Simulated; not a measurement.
This script drives the program through its Python package.

`coir.py`
```python
"""Pair couplings between the moments of CoIr."""

import warnings

import dft
import numpy as np

warnings.simplefilter("ignore", dft.DeckWarning)

crystal = (
    dft.Lattice.from_parameters(2.67464, 2.67464, 4.102521, alpha=90, beta=90, gamma=120)
    .space_group(187)
    .atom("Co", (0.0, 0.0, 0.0))
    .atom("Ir", (2 / 3, 1 / 3, 0.5))
    .moments(Co=2.5)
)

base = (
    crystal.calculation()
    .functional("pbe")
    .kpoints(11, 11, 6, center="gamma")
    .occupations("cold", width=50 * dft.meV)
    .spin(dft.SpinTreatment.COLLINEAR)
    .eigenstates(nscf_kmesh=(8, 8, 5))
    .exchange_couplings(magnetic=["Co"])
)
couplings = base.run(threads=1, pin="off").exchange_couplings().to_plain()
for atom in couplings["atoms"]:
    print(atom["site"]["symbol"], atom["role"], "moment", round(atom["moment_mub"], 3), "muB")
shells = {}
for pair in couplings["pairs"]:
    key = (pair["site"], pair["partner"], round(float(np.linalg.norm(pair["displacement_ang"])), 2))
    shells.setdefault(key, []).append(1000 * pair["coupling_ev"])
print("site partner distance (A)  count  mean J (meV)")
for (i, j, d), values in sorted(shells.items(), key=lambda item: item[0][2])[:6]:
    print(f"{i:4d} {j:7d} {d:12.2f} {len(values):6d} {np.mean(values):13.3f}")
print("mean-field order:", couplings["mean_field_order"])
```

It is started by `python coir.py`. Estimate its wall time and peak memory on 1 thread of Arm Neoverse V1, on a shared host.

It took about 62 s, with a peak of 0.91 GiB, for 1 run of the engine.

Running `python coir.py` prints:
```text
Co magnetic moment 1.631 muB
Ir relaxed moment 0.08 muB
site partner distance (A)  count  mean J (meV)
   0       0         2.67      6        17.543
   0       0         4.10      2        -6.020
   0       0         4.63      6         1.490
   0       0         4.90     12        -5.085
   0       0         5.35      6         0.682
   0       0         6.19     12         0.741
mean-field order: {'temperature_k': 1448.1473259697127, 'q_frac': [0.0, 0.0, 0.4]}
```

The magnetic order follows from the starting moments and needn't be the lowest. For a metal this k-point mesh is coarse: on a finer one energies can move by several to tens of meV an atom and pressures by half a GPa or more, differences at one mesh by less. Spin-orbit coupling, which matters for elements this heavy, is left out. The structure comes from a database of computed cells and needn't be a stable or known phase. Couplings oscillate with the k-mesh and hold for small turns from this magnetic state; mean-field temperatures overestimate ordering, and where the couplings favour a wavevector other than zero the state started from isn't the stable order.

(Lines on the test bed's own set-up are left out of the output.)
